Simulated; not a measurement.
# B2H5NOSi: single points with varied inputs

How do the results and run time of B2H5NOSi respond when the settings are drawn wide?

Method: the settings change from run to run; program: unnamed code, Gaussian basis.

**1. The geometry**

The structure was relaxed beforehand with PBE0-D4 in a triple-zeta def2 set.

SMILES `BB1N[SiH2]O1`, 10 atoms, charge 0, spin multiplicity 1.

Atoms are counted from 1 here; the program's logs count them from 0.

Bond lengths: B1–B2 1.683 Å, B1–H6 1.198 Å, B1–H7 1.198 Å, B2–N3 1.436 Å, B2–O5 1.416 Å, N3–Si4 1.724 Å, N3–H8 1.001 Å, Si4–O5 1.673 Å, Si4–H9 1.483 Å, Si4–H10 1.483 Å. Angles: B2–B1–H6 121.9°, B2–B1–H7 121.9°, H6–B1–H7 116.3°, B1–B2–N3 132.2°, B1–B2–O5 124.2°, N3–B2–O5 103.6°, B2–N3–Si4 85.6°, B2–N3–H8 132.6°, Si4–N3–H8 141.9°, N3–Si4–O5 82.6°, N3–Si4–H9 117.2°, N3–Si4–H10 117.2°, O5–Si4–H9 114.2°, O5–Si4–H10 114.2°, H9–Si4–H10 109.5°, B2–O5–Si4 88.2°.

**2. wPBEh/cc-pVTZ-DK**

Options: charge -1, multiplicity 2, restricted open-shell orbitals.

in.yaml reads:

```yaml
crystal:
  periodic: [false, false, false]
  atoms:
    - {symbol: B, position_ang: [-1.027072, 0.944858, -1.602663]}
    - {symbol: B, position_ang: [-0.135404, 0.234964, -0.364888]}
    - {symbol: N, position_ang: [-0.501952, -0.659672, 0.697455]}
    - {symbol: Si, position_ang: [1.159627, -0.586149, 1.153046]}
    - {symbol: O, position_ang: [1.252158, 0.435511, -0.168308]}
    - {symbol: H, position_ang: [-1.565060, 2.006440, -1.466339]}
    - {symbol: H, position_ang: [-1.160619, 0.416041, -2.669208]}
    - {symbol: H, position_ang: [-1.372566, -1.076867, 0.960710]}
    - {symbol: H, position_ang: [1.478704, 0.064136, 2.447592]}
    - {symbol: H, position_ang: [1.955282, -1.830563, 1.015504]}
basis:
  gaussian: {orbitals: cc-pVTZ-DK}
total_charge: -1
magnetization: {spin_polarized: false, initial_magnetization: 1}
hamiltonian: {xc: {name: wPBEh}}
output: {forces: true}
```

Launch:

```bash
> dft run in.yaml --threads 2 --pin off --events-out ev --progress --plain --max-ram 4352MiB
```

Output, cut to the lines that bear on the results:

```text
Functional definition: wPBEh
  name "wPBEh"
  cite "Heyd, Scuseria & Ernzerhof, J. Chem. Phys. 118, 8207 (2003) doi:10.1063/1.1564060"
  cite "Krukau, Vydrov, Izmaylov & Scuseria, J. Chem. Phys. 125, 224106 (2006) doi:10.1063/1.2404663"
  cite "Heyd & Scuseria, J. Chem. Phys. 120, 7274 (2004) doi:10.1063/1.1668634"
  cite "Ernzerhof & Perdew, J. Chem. Phys. 109, 3313 (1998) doi:10.1063/1.476928"
  cite "Perdew, Burke & Ernzerhof, Phys. Rev. Lett. 77, 3865 (1996) doi:10.1103/PhysRevLett.77.3865"
  parent pbe
[...]
1356 factors; their error is unknown
115 factors; integrals over basis functions are off by at most 4.1e-7 eV
[...]
mean field -12863.70741986 eV, -472.7325283457 hartree, gradient 1.6e-5 eV, S^2 0.750000; 2 other end points of the search recorded, 0 dependent functions left out
[...]
reference -12863.70746821 eV, -472.7325301225 hartree; 23, 22 occupied and 201, 202 virtual orbitals, 1356 factors
Total energy: -12863.70746821 eV, -472.7325301225 hartree
Relativity: scalar
Atom 0 at    -1.027072     0.944858    -1.602663 Å, force     0.163863    -0.373615     0.550356 eV/Å
Atom 1 at    -0.135404     0.234964    -0.364888 Å, force    -1.397205     1.035880    -1.837543 eV/Å
Atom 2 at    -0.501952    -0.659672     0.697455 Å, force     0.266691    -0.611677     0.899864 eV/Å
Atom 3 at     1.159627    -0.586149     1.153046 Å, force    -0.325778    -0.035108    -0.061512 eV/Å
Atom 4 at     1.252158     0.435511    -0.168308 Å, force     0.988517    -0.165998     0.548036 eV/Å
Atom 5 at    -1.565060     2.006440    -1.466339 Å, force    -0.162312     0.342764     0.042921 eV/Å
Atom 6 at    -1.160619     0.416041    -2.669208 Å, force    -0.031986    -0.165542    -0.342247 eV/Å
Atom 7 at    -1.372566    -1.076867     0.960710 Å, force     0.073543     0.139818    -0.162052 eV/Å
Atom 8 at     1.478704     0.064136     2.447592 Å, force     0.187825     0.016208     0.255823 eV/Å
Atom 9 at     1.955282    -1.830563     1.015504 Å, force     0.236842    -0.182729     0.106352 eV/Å
Dipole moment:     0.635007    -0.846339     1.332651 e Å
```

Run time: 19 s. Hardware: 2 threads of Arm Neoverse V1, shared host; peak memory 0.91 GiB.

Largest force 2.530 eV/Å.

**3. BCCD(T)/6-31G***

Options: charge +1, multiplicity 2, a grid of angular degree 47, a point charge of 1.00 e beside it, 2 DIIS vectors.

Edit in.yaml of step 2 so:

```diff
@@ -14,6 +14,6 @@
 basis:
-  gaussian: {orbitals: cc-pVTZ-DK}
-total_charge: -1
-magnetization: {spin_polarized: false, initial_magnetization: 1}
-hamiltonian: {xc: {name: wPBEh}}
-output: {forces: true}
+  gaussian: {orbitals: "6-31G*", final_grid: {core_spheres: 20, valence_spheres: 16, degree: 47}, point_charges: [{charge: 1.00, position_ang: [5.309, 0.655, 0.880]}]}
+total_charge: 1
+magnetization: {spin_polarized: true, initial_magnetization: 1}
+hamiltonian: {xc: {name: HF}}
+correlation: {method: bccd_t, diis_vectors: 2}
```

The command is unchanged.

Output, cut to the lines that bear on the results:

```text
Functional definition: HF
  name "HF"
  cite "Fock, Z. Phys. 61, 126 (1930) doi:10.1007/BF01340294"
  parent pbe
[...]
867 factors; integrals over basis functions are off by at most 1.1e-3 eV
[...]
mean field -12794.08688241 eV, -470.1740207852 hartree, gradient 2.4e-6 eV, S^2 0.762575; 2 other end points of the search recorded, 0 dependent functions left out
determinant -12794.08688241 eV, -470.1740207852 hartree, with singles and doubles -12809.52015936 eV, -470.7411832518 hartree
determinant -12793.11679278 eV, -470.1383706486 hartree, with singles and doubles -12809.13823615 eV, -470.7271478329 hartree
determinant -12794.08688241 eV, -470.1740207852 hartree, with singles and doubles -12809.52921649 eV, -470.7415160952 hartree
determinant -12793.11679278 eV, -470.1383706486 hartree, with singles and doubles -12809.14250183 eV, -470.7273045936 hartree
9 core orbitals not correlated: weight in the atoms' cores, before any rotation towards them, 1.000 or more for the frozen orbitals, at most 0.000 for the correlated occupied ones
reference -12794.08688241 eV, -470.1740207852 hartree; 13, 12 occupied and 67, 68 virtual orbitals, 867 factors
second order -14.07305780 eV of doubles, -0.00000000 eV of singles
cycle   1  -15.38002833 eV  change    6.2e-2 eV  update   2.4e-2
[...]
cycle  17  -15.38775602 eV  change   -8.1e-6 eV  update   2.1e-5
perturbative correction -0.51615073 eV, -0.0189681893 hartree
Total energy: -12809.99078917 eV, -470.7584785782 hartree
```

Wall time 79 s (2 threads of Arm Neoverse V1, shared host); peak memory 0.73 GiB.

⟨S²⟩ 0.763.

**4. rPW86-PBE/aug-cc-pVDZ**

Options: charge +1, multiplicity 2, coordinates scaled by 0.96, density fitting with def2-universal-jkfit, a point charge of -1.00 e beside it.

in.yaml reads:

```yaml
crystal:
  periodic: [false, false, false]
  atoms:
    - {symbol: B, position_ang: [-0.985989, 0.907064, -1.538556]}
    - {symbol: B, position_ang: [-0.129988, 0.225565, -0.350292]}
    - {symbol: N, position_ang: [-0.481874, -0.633285, 0.669557]}
    - {symbol: Si, position_ang: [1.113242, -0.562703, 1.106924]}
    - {symbol: O, position_ang: [1.202071, 0.418091, -0.161576]}
    - {symbol: H, position_ang: [-1.502458, 1.926182, -1.407685]}
    - {symbol: H, position_ang: [-1.114194, 0.399399, -2.562440]}
    - {symbol: H, position_ang: [-1.317663, -1.033793, 0.922282]}
    - {symbol: H, position_ang: [1.419556, 0.061571, 2.349688]}
    - {symbol: H, position_ang: [1.877071, -1.757341, 0.974883]}
basis:
  gaussian: {orbitals: aug-cc-pVDZ, fitting: {mean_field: def2-universal-jkfit}, point_charges: [{charge: -1.00, position_ang: [5.721, -0.231, -0.548]}]}
total_charge: 1
magnetization: {spin_polarized: true, initial_magnetization: 1}
hamiltonian: {xc: {name: rPW86-PBE}}
output: {forces: true}
```

Launched as before.

Output, cut to the lines that bear on the results:

```text
Functional definition: rPW86-PBE
  name "rPW86-PBE"
  cite "Murray, Lee & Langreth, J. Chem. Theory Comput. 5, 2754 (2009) doi:10.1021/ct900365q"
  cite "Perdew, Burke & Ernzerhof, Phys. Rev. Lett. 77, 3865 (1996) doi:10.1103/PhysRevLett.77.3865"
  parent pbe
[...]
522 factors; integrals over basis functions are off by at most 3.0e-1 eV
[...]
mean field -12860.74036120 eV, -472.6234909513 hartree, gradient 1.8e-5 eV, S^2 0.753390; 8 other end points of the search recorded, 0 dependent functions left out
[...]
reference -12860.74053704 eV, -472.6234974130 hartree; 22, 21 occupied and 142, 143 virtual orbitals, 522 factors
Total energy: -12860.74053704 eV, -472.6234974130 hartree
Atom 0 at    -0.985989     0.907064    -1.538556 Å, force    -0.718734     1.184208    -0.224427 eV/Å
Atom 1 at    -0.129988     0.225565    -0.350292 Å, force     0.682771     1.149129    -2.588652 eV/Å
Atom 2 at    -0.481874    -0.633285     0.669557 Å, force    -2.603098    -1.524111     0.829756 eV/Å
Atom 3 at     1.113242    -0.562703     1.106924 Å, force     4.326156    -1.554157     4.845799 eV/Å
Atom 4 at     1.202071     0.418091    -0.161576 Å, force     1.195487     3.206365    -3.841665 eV/Å
Atom 5 at    -1.502458     1.926182    -1.407685 Å, force    -0.542897     1.213828     0.319576 eV/Å
Atom 6 at    -1.114194     0.399399    -2.562440 Å, force     0.106438    -1.156634    -1.288255 eV/Å
Atom 7 at    -1.317663    -1.033793     0.922282 Å, force    -2.736339    -1.321638     0.828783 eV/Å
Atom 8 at     1.419556     0.061571     2.349688 Å, force     0.115411     0.576375     1.325821 eV/Å
Atom 9 at     1.877071    -1.757341     0.974883 Å, force     0.622707    -1.726648    -0.341774 eV/Å
Dipole moment:    -0.235610    -0.360558     0.121839 e Å
```

Wall time 44 s (2 threads of Arm Neoverse V1, shared host); peak memory 0.44 GiB.

Largest force 6.679 eV/Å, ⟨S²⟩ 0.753.

**5. B3LYP5/aug-cc-pVDZ**

Options: charge +1, multiplicity 2.

in.yaml reads:

```yaml
crystal:
  periodic: [false, false, false]
  atoms:
    - {symbol: B, position_ang: [-1.027072, 0.944858, -1.602663]}
    - {symbol: B, position_ang: [-0.135404, 0.234964, -0.364888]}
    - {symbol: N, position_ang: [-0.501952, -0.659672, 0.697455]}
    - {symbol: Si, position_ang: [1.159627, -0.586149, 1.153046]}
    - {symbol: O, position_ang: [1.252158, 0.435511, -0.168308]}
    - {symbol: H, position_ang: [-1.565060, 2.006440, -1.466339]}
    - {symbol: H, position_ang: [-1.160619, 0.416041, -2.669208]}
    - {symbol: H, position_ang: [-1.372566, -1.076867, 0.960710]}
    - {symbol: H, position_ang: [1.478704, 0.064136, 2.447592]}
    - {symbol: H, position_ang: [1.955282, -1.830563, 1.015504]}
basis:
  gaussian: {orbitals: aug-cc-pVDZ}
total_charge: 1
magnetization: {spin_polarized: true, initial_magnetization: 1}
hamiltonian: {xc: {name: B3LYP5}}
```

Same command.

Output, cut to the lines that bear on the results:

```text
Functional definition: B3LYP5
  name "B3LYP5"
  cite "Stephens, Devlin, Chabalowski & Frisch, J. Phys. Chem. 98, 11623 (1994) doi:10.1021/j100096a001"
  cite "Becke, Phys. Rev. A 38, 3098 (1988) doi:10.1103/PhysRevA.38.3098"
  cite "Lee, Yang & Parr, Phys. Rev. B 37, 785 (1988) doi:10.1103/PhysRevB.37.785"
  cite "Vosko, Wilk & Nusair, Can. J. Phys. 58, 1200 (1980) doi:10.1139/p80-159"
[...]
1448 factors; their error is unknown
[...]
mean field -12837.22582938 eV, -471.7593478456 hartree, gradient 1.1e-6 eV, S^2 0.758694; 12 other end points of the search recorded, 0 dependent functions left out
reference -12837.22615036 eV, -471.7593596414 hartree; 22, 21 occupied and 142, 143 virtual orbitals, 1448 factors
Total energy: -12837.22615036 eV, -471.7593596414 hartree
```

Wall time 57 s (2 threads of Arm Neoverse V1, shared host); peak memory 0.74 GiB.

⟨S²⟩ 0.759.

**6. r2SCANh/def2-mTZVP**

This run has D3(BJ) with three-body dispersion.

Edit in.yaml of step 5 so:

```diff
@@ -14,5 +14,4 @@
 basis:
-  gaussian: {orbitals: aug-cc-pVDZ}
-total_charge: 1
-magnetization: {spin_polarized: true, initial_magnetization: 1}
-hamiltonian: {xc: {name: B3LYP5}}
+  gaussian: {orbitals: def2-mTZVP}
+hamiltonian: {xc: {name: r2SCANh}, dispersion: d3bjatm}
+output: {forces: true}
```

Launched as before.

Output, cut to the lines that bear on the results:

```text
Functional definition: r2SCANh
  name "r2SCANh"
  cite "Bursch, Neugebauer, Ehlert & Grimme, J. Chem. Phys. 156, 134105 (2022) doi:10.1063/5.0086040"
  cite "Furness, Kaplan, Ning, Perdew & Sun, J. Phys. Chem. Lett. 11, 8208 (2020) doi:10.1021/acs.jpclett.0c02405"
  cite "Furness, Kaplan, Ning, Perdew & Sun, J. Phys. Chem. Lett. 11, 9248 (2020) doi:10.1021/acs.jpclett.0c03077"
  parent r2scan
[...]
1078 factors; integrals over basis functions are off by at most 1.2e-3 eV
[...]
mean field -12848.48920612 eV, -472.1732693062 hartree, gradient 2.5e-5 eV, S^2 0.000000; 0 other end points of the search recorded, 0 dependent functions left out
[...]
reference -12848.48921991 eV, -472.1732698130 hartree; 22, 22 occupied and 96, 96 virtual orbitals, 1078 factors
Total energy: -12848.54719227 eV, -472.1754002578 hartree
Atom 0 at    -1.027072     0.944858    -1.602663 Å, force    -0.014016     0.013365    -0.022422 eV/Å
Atom 1 at    -0.135404     0.234964    -0.364888 Å, force    -0.148283     0.087555    -0.165614 eV/Å
Atom 2 at    -0.501952    -0.659672     0.697455 Å, force     0.038329     0.049653    -0.052925 eV/Å
Atom 3 at     1.159627    -0.586149     1.153046 Å, force     0.168773    -0.136841     0.237264 eV/Å
Atom 4 at     1.252158     0.435511    -0.168308 Å, force     0.033158     0.060563    -0.069142 eV/Å
Atom 5 at    -1.565060     2.006440    -1.466339 Å, force     0.033442    -0.073034    -0.021732 eV/Å
Atom 6 at    -1.160619     0.416041    -2.669208 Å, force     0.002618     0.046717     0.069040 eV/Å
Atom 7 at    -1.372566    -1.076867     0.960710 Å, force    -0.116746    -0.061357     0.041848 eV/Å
Atom 8 at     1.478704     0.064136     2.447592 Å, force     0.007090    -0.015522    -0.025048 eV/Å
Atom 9 at     1.955282    -1.830563     1.015504 Å, force    -0.004366     0.028902     0.008732 eV/Å
Dipole moment:    -0.243810    -0.286016     0.297731 e Å
```

It took 4.9 s on 2 threads of Arm Neoverse V1, shared host; peak memory 0.25 GiB.

Largest force 0.322 eV/Å, dipole 2.30 D.

**7. wB97M-V/6-31G**

Set apart from the defaults: charge +1, multiplicity 2, the search for lower states set to off.

Edit in.yaml of step 6 so:

```diff
@@ -14,4 +14,7 @@
 basis:
-  gaussian: {orbitals: def2-mTZVP}
-hamiltonian: {xc: {name: r2SCANh}, dispersion: d3bjatm}
+  gaussian: {orbitals: 6-31G}
+total_charge: 1
+magnetization: {spin_polarized: true, initial_magnetization: 1}
+hamiltonian: {xc: {name: wB97M-V}}
+scf: {lower_state_search: off}
 output: {forces: true}
```

Same command.

Output:

```text
Functional definition: wB97M-V
  name "wB97M-V"
  cite "Mardirossian & Head-Gordon, J. Chem. Phys. 144, 214110 (2016) doi:10.1063/1.4952647"
  cite "Becke, J. Chem. Phys. 107, 8554 (1997) doi:10.1063/1.475007"
  cite "Vydrov & Van Voorhis, J. Chem. Phys. 133, 244103 (2010) doi:10.1063/1.3521275"
  # Of w^i u^j: cxij and so on, Table III.
  parameter omega = 0.3/bohr
  parameter cx = 0.15
  parameter cx01 = 1.007
  parameter cx10 = 0.259
  parameter css00 = 0.443
  parameter css04 = -1.437
  parameter css10 = -4.535
  parameter css20 = -3.390
  parameter css43 = 4.278
  parameter cos00 = 1.000
  parameter cos10 = 1.358
  parameter cos20 = 2.924
  parameter cos21 = -8.812
  parameter cos60 = -1.390
  parameter cos61 = 9.142
  parameter b = 6.0
  parameter c = 0.01
  gx(w, u) = 1 - cx + cx01*u + cx10*w
  gss(w, u) = css00 + css04*u^4 + css10*w + css20*w^2 + css43*w^4*u^3
  gos(w, u) = cos00 + cos10*w + (cos20 + cos21*u)*w^2 + (cos60 + cos61*u)*w^6
  exchange = spin_sum(e_x_unif_sr(omega)*gx(b97_w, b97_u_x)) + cx*exact_x_sr(omega) + exact_x_lr(omega)
  correlation = spin_sum(e_c_pw_mod_same_spin*gss(b97_w, b97_u_same))
      + integral(e_c_pw_mod_opposite_spin*gos(b97_w_opposite, b97_u_opposite)) + vv10(b, c)
these checks for a lower state are left out or cut short: stability, starts, cluster_reference, orbital_swaps, neighbouring_geometries, increment
759 factors; integrals over basis functions are off by at most 2.4e-4 eV
285 factors; integrals over basis functions are off by at most 4.1e-6 eV
mean field evaluation 1: about -12819.7338 eV, gradient 5.7e1 eV
mean field evaluation 2: about -12810.1980 eV, gradient 7.5e1 eV
mean field evaluation 4: about -12833.6377 eV, gradient 4.6e0 eV
mean field evaluation 8: about -12834.0045 eV, gradient 8.9e-1 eV
mean field evaluation 16: about -12834.0557 eV, gradient 4.6e-2 eV
mean field evaluation 32: about -12834.0559 eV, gradient 1.7e-4 eV
mean field -12834.05587301 eV, -471.6428540977 hartree, gradient 6.5e-6 eV, S^2 0.759160; 0 other end points of the search recorded, 0 dependent functions left out
the calculation of the forces begins
reference -12834.05591291 eV, -471.6428555639 hartree; 22, 21 occupied and 37, 38 virtual orbitals, 759 factors
Total energy: -12834.05591291 eV, -471.6428555639 hartree
Atom 0 at    -1.027072     0.944858    -1.602663 Å, force    -0.081877    -0.034951     0.011089 eV/Å
Atom 1 at    -0.135404     0.234964    -0.364888 Å, force    -0.941425     3.298628    -4.676881 eV/Å
Atom 2 at    -0.501952    -0.659672     0.697455 Å, force    -2.467474    -1.218835     0.793865 eV/Å
Atom 3 at     1.159627    -0.586149     1.153046 Å, force     5.913865    -2.942665     5.855322 eV/Å
Atom 4 at     1.252158     0.435511    -0.168308 Å, force    -1.152407     1.431023    -2.274258 eV/Å
Atom 5 at    -1.565060     2.006440    -1.466339 Å, force     0.130548    -0.146135     0.072449 eV/Å
Atom 6 at    -1.160619     0.416041    -2.669208 Å, force     0.090435     0.007969     0.188323 eV/Å
Atom 7 at    -1.372566    -1.076867     0.960710 Å, force    -0.746419    -0.323742     0.181091 eV/Å
Atom 8 at     1.478704     0.064136     2.447592 Å, force    -0.401682     0.078826     0.010793 eV/Å
Atom 9 at     1.955282    -1.830563     1.015504 Å, force    -0.343564    -0.150118    -0.161793 eV/Å
Dipole moment:    -0.536868    -0.590529     0.603989 e Å
Checks for a lower state left out: stability, starts, cluster_reference, orbital_swaps, neighbouring_geometries, increment
```

Run time: 15 s. Hardware: 2 threads of Arm Neoverse V1, shared host.

Largest force 8.827 eV/Å, ⟨S²⟩ 0.759.

**8. SPW92/cc-pVDZ**

This run has charge -1, multiplicity 2, atoms shaken by 0.08 Å, a grid of angular degree 47, high accuracy.

in.yaml reads:

```yaml
crystal:
  periodic: [false, false, false]
  atoms:
    - {symbol: B, position_ang: [-1.079442, 0.913659, -1.644399]}
    - {symbol: B, position_ang: [-0.206153, 0.295310, -0.391534]}
    - {symbol: N, position_ang: [-0.436688, -0.745223, 0.541276]}
    - {symbol: Si, position_ang: [1.062817, -0.694431, 1.166831]}
    - {symbol: O, position_ang: [1.230083, 0.358761, -0.246403]}
    - {symbol: H, position_ang: [-1.570830, 2.075780, -1.535438]}
    - {symbol: H, position_ang: [-1.231279, 0.430316, -2.785474]}
    - {symbol: H, position_ang: [-1.289359, -1.218288, 1.108420]}
    - {symbol: H, position_ang: [1.422159, 0.040133, 2.423346]}
    - {symbol: H, position_ang: [2.039903, -1.817511, 1.004138]}
basis:
  gaussian: {orbitals: cc-pVDZ, final_grid: {core_spheres: 20, valence_spheres: 16, degree: 47}}
total_charge: -1
magnetization: {spin_polarized: true, initial_magnetization: 1}
hamiltonian: {xc: {name: SPW92}}
accuracy: high
```

Launched as before.

Output:

```text
Functional definition: SPW92
  name "SPW92"
  cite "Dirac, Proc. Camb. Phil. Soc. 26, 376 (1930) doi:10.1017/S0305004100016108"
  cite "Slater, Phys. Rev. 81, 385 (1951) doi:10.1103/PhysRev.81.385"
  cite "Perdew & Wang, Phys. Rev. B 45, 13244 (1992) doi:10.1103/PhysRevB.45.13244"
  exchange = slater_x
  correlation = pw_c
2334 factors; integrals over basis functions are off by at most 3.9e-9 eV
mean field evaluation 1: about -12767.8153 eV, gradient 3.5e1 eV
mean field evaluation 2: about -12724.6160 eV, gradient 8.0e1 eV
mean field evaluation 4: about -12774.2570 eV, gradient 1.1e1 eV
mean field evaluation 8: about -12775.0995 eV, gradient 5.3e-1 eV
mean field evaluation 16: about -12775.1000 eV, gradient 1.0e-4 eV
mean field -12775.09995360 eV, -469.4762640210 hartree, gradient 3.1e-8 eV, S^2 0.751615; 1 other end points of the search recorded, 0 dependent functions left out
reference -12775.09995726 eV, -469.4762641555 hartree; 23, 22 occupied and 76, 77 virtual orbitals, 2334 factors
Total energy: -12775.09995726 eV, -469.4762641555 hartree
```

Run time: 4.2 s. Hardware: 2 threads of Arm Neoverse V1, shared host; peak memory 0.3 GiB.

⟨S²⟩ 0.752.

(Continued in part 2 of 2.)
